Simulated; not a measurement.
# AlH3: further runs on a relaxed guess, part 4 of 4

The task, for AlH3: see whether it has a gap, which orbitals make up the states near it and how charge is shared, tighten the relaxation, compute its phonons and get the carriers' masses.

DFT PBE, scalar-relativistic, plane waves, PAW.

## Step 9: Band edges anywhere in the zone

File input.yaml:

```yaml
crystal:
  lattice:
    - [2.2439220657, 1.2955290104, 3.9481622614]
    - [-2.2439220657, 1.2955290104, 3.9481622614]
    - [0.0, -2.5910580157, 3.9481622631]
  atoms:
    - { symbol: Al, position: [0.0, 0.0, 0.0] }
    - { symbol: Al, position: [0.5, 0.5, 0.5] }
    - { symbol: H, position: [0.8757177281, 0.6242822719, 0.25] }
    - { symbol: H, position: [0.25, 0.8757177281, 0.6242822719] }
    - { symbol: H, position: [0.6242822719, 0.25, 0.8757177281] }
    - { symbol: H, position: [0.1242822719, 0.3757177281, 0.75] }
    - { symbol: H, position: [0.75, 0.1242822719, 0.3757177281] }
    - { symbol: H, position: [0.3757177281, 0.75, 0.1242822719] }
basis:
  ecutwfc: 420
kpoints:
  mp_grid: { grid: [6, 6, 6] }
  band_path: { path: [VBM, CBM], npoints: 2 }
hamiltonian:
  xc: pbe
scf:
  occupations: { method: gaussian, width: 0.02 }
output:
  forces: false
  stress: false
  eigenvalues: true
checkpoint:
  read: start.run
  write: ck
  compress: false
  write_wavefunctions: false
  write_every: 100000
```

Started as:

```console
dft run input.yaml --threads 1 --pin off --max-ram 2560MiB --backend cpu --events-out ev --progress --plain --runs-dir out
```

Log (excerpt; [...] marks lines left out):

```text
Warning: checkpoint.read: basis.xc_grid differs: saved 2, current 1 (points along each axis for each point of the dense box; where the key is left out runs that use forces, runs that use the stress, dielectric runs by a finite field, finite-displacement phonons, runs of [...]
Warning: RAYON_NUM_THREADS=1 ignored (pool sized by the plan → 1); use --threads N
[...]
Pseudopotentials: kind: paw
Pseudopotential: Al, paw, valence charge 3, recommended cutoff 420 eV (normal), Al.paw
Pseudopotential: H, paw, valence charge 1, recommended cutoff 420 eV (normal), H.paw
Functional definition: PBE
[...]
NSCF: frozen V_eff on 3 k-points
NSCF: frozen V_eff on 13 k-points
NSCF: frozen V_eff on 8 k-points
NSCF: frozen V_eff on 13 k-points
NSCF: frozen V_eff on 9 k-points
NSCF: frozen V_eff on 6 k-points
NSCF: frozen V_eff on 2 k-points
NSCF: frozen V_eff on 10 k-points
NSCF: frozen V_eff on 4 k-points
NSCF: frozen V_eff on 6 k-points
NSCF: frozen V_eff on 3 k-points
SCF converged after 2 iterations
Free energy (F): -1170.261660 eV
[...]
E sigma→0 (E₀):  -1170.261660 eV
Fermi energy:    2.051257 eV
[...]
--- Band table (eV; the first three rows and the last of 32) ---
  k-point 0: bands = ["-7.5934", "-1.3889", "-0.8314", "-0.8314", "0.8876", "0.8876", "3.1315", "6.9091", "6.9091", "6.9770", "8.0461", "8.0461", "8.0607", "10.3992"]
[...]
```

It took 5.8 s on 1 thread of Arm Neoverse V2, shared host; peak memory 0.29 GiB.

start.run is the saved state of the run that this one goes on from.

## Step 10: Eigenvalues a small step from each edge

input.yaml, as its differences from that of step 9:

```diff
@@ -18,3 +18,2 @@
   mp_grid: { grid: [6, 6, 6] }
-  band_path: { path: [VBM, CBM], npoints: 2 }
 hamiltonian:
@@ -27,2 +26,35 @@
   eigenvalues: true
+  eigenstates:
+    kpoints:
+      - [0.072917, 0.34375, 0.354167]
+      - [0.080059626, 0.336607374, 0.354167]
+      - [0.065774374, 0.350892626, 0.354167]
+      - [0.077040797, 0.347873797, 0.345919406]
+      - [0.068793203, 0.339626203, 0.362414594]
+      - [0.085484391, 0.356317391, 0.366734391]
+      - [0.060349609, 0.331182609, 0.341599609]
+      - [0.080883564, 0.341615366, 0.34833507]
+      - [0.064950436, 0.345884634, 0.35999893]
+      - [0.086854086, 0.347585888, 0.363053487]
+      - [0.058979914, 0.339914112, 0.345280513]
+      - [0.084719452, 0.355552452, 0.357221558]
+      - [0.061114548, 0.331947548, 0.351112442]
+      - [0.086677459, 0.349262865, 0.356661036]
+      - [0.059156541, 0.338237135, 0.351672964]
+      - [0.0, 0.0, 0.0]
+      - [0.007142626, -0.007142626, 0.0]
+      - [-0.007142626, 0.007142626, 0.0]
+      - [0.004123797, 0.004123797, -0.008247594]
+      - [-0.004123797, -0.004123797, 0.008247594]
+      - [0.012567391, 0.012567391, 0.012567391]
+      - [-0.012567391, -0.012567391, -0.012567391]
+      - [0.007966564, -0.002134634, -0.00583193]
+      - [-0.007966564, 0.002134634, 0.00583193]
+      - [0.013937086, 0.003835888, 0.008886487]
+      - [-0.013937086, -0.003835888, -0.008886487]
+      - [0.011802452, 0.011802452, 0.003054558]
+      - [-0.011802452, -0.011802452, -0.003054558]
+      - [0.013760459, 0.005512865, 0.002494036]
+      - [-0.013760459, -0.005512865, -0.002494036]
+    e_range: [-3.636785, 3.636785]
 checkpoint:
```

Started as:

```console
dft run input.yaml --threads 1 --pin off --max-ram 2560MiB --backend cpu --events-out ev --progress --plain --runs-dir out
```

Log (excerpt; [...] marks lines left out):

```text
Warning: checkpoint.read: basis.xc_grid differs: saved 2, current 1 (points along each axis for each point of the dense box; where the key is left out runs that use forces, runs that use the stress, dielectric runs by a finite field, finite-displacement phonons, runs of [...]
Warning: RAYON_NUM_THREADS=1 ignored (pool sized by the plan → 1); use --threads N
[...]
Pseudopotentials: kind: paw
Pseudopotential: Al, paw, valence charge 3, recommended cutoff 420 eV (normal), Al.paw
Pseudopotential: H, paw, valence charge 1, recommended cutoff 420 eV (normal), H.paw
Functional definition: PBE
[...]
SCF iter   1: F=—  HF=-1170.261660 eV  |F-HF|=—  |Δ(HF+E_count)|=         —  Δρ=5.29e-7  dr2=1.30e-10  ethr=4.03e-8  ⟨swp⟩=3.1  Hψ=4268  notcnv=0
[...]
SCF iter   2: F=-1170.261660 eV  HF=-1170.261660 eV  |F-HF|=1.96e-11  |Δ(HF+E_count)|=  1.58e-10  Δρ=2.52e-7  dr2=2.54e-11  ethr=1.09e-12  ⟨swp⟩=4.4  Hψ=1487  notcnv=0
[...]
NSCF: frozen V_eff on 30 k-points
SCF converged after 2 iterations
Free energy (F): -1170.261660 eV
[...]
E sigma→0 (E₀):  -1170.261660 eV
Fermi energy:    2.051257 eV
[...]
--- Band table (eV; the first three rows and the last of 32) ---
  k-point 0: bands = ["-7.5934", "-1.3889", "-0.8314", "-0.8314", "0.8876", "0.8876", "3.1315", "6.9091", "6.9091", "6.9770", "8.0461", "8.0461", "8.0607", "10.3992"]
[...]
```

Wall time 2.6 s (1 thread of Arm Neoverse V2, shared host); peak memory 0.29 GiB.

The search puts the valence top at k = (0.073, 0.344, 0.354) and the conduction bottom at (0.000, 0.000, 0.000), 2.14 eV apart.

Effective masses from the curvature, by central differences over 0.02 1/Å, in electron masses along Cartesian directions (n/a: flat, of the wrong sign, or not an extremum):

| carrier | band | x | y | z | [110] | [101] | [011] | [111] |
| --- | --- | --- | --- | --- | --- | --- | --- | --- |
| hole | 6 | 2.75 | 9.24 | 2.31 | 2.55 | 1.45 | 2.32 | 1.43 |
| electron | 7 | 0.37 | 0.38 | 0.22 | 0.38 | 0.28 | 0.28 | 0.30 |

## Step 11: Outcome

This closing draws on all 4 parts.

| quantity | value |
| --- | --- |
| gap | 2.15 eV, indirect on the path |
| Bader charges | Al +2.30, H -0.77 e |
| highest frequency on the q mesh (Γ without the LO field) | 1986 cm⁻¹ |
| zero-point energy | 164.5 meV/atom |
| S and C_V at 300 K | 0.95 and 1.23 k_B/atom |
| gap over the zone | 2.14 eV, indirect |
| valence top, conduction bottom (fractional k) | (0.073, 0.344, 0.354), (0.000, 0.000, 0.000) |
| hole masses | 1.43 to 9.24 m0 along the directions sampled |
| electron masses | 0.22 to 0.38 m0 along the directions sampled |

What this shows: It has a gap of 2.15 eV, with the valence top between S2 and F and the conduction bottom at Γ on the path. Of the projected weight, the top eV of the valence band is H 1s (86 %), and the lowest eV of the conduction band Al 3s (86 %). Bader charges of up to 2.3 e point to largely ionic bonding. On the 2×2×2 q mesh all modes are real. The q mesh is coarse, so values between its points are rough. At 300 K the heat capacity has reached 41 % of the Dulong–Petit value: stiff, high modes are still partly frozen out. Electron masses come out at 0.22 to 0.38 and hole masses at 1.43 to 9.24 m0. These cover the sampled directions only.
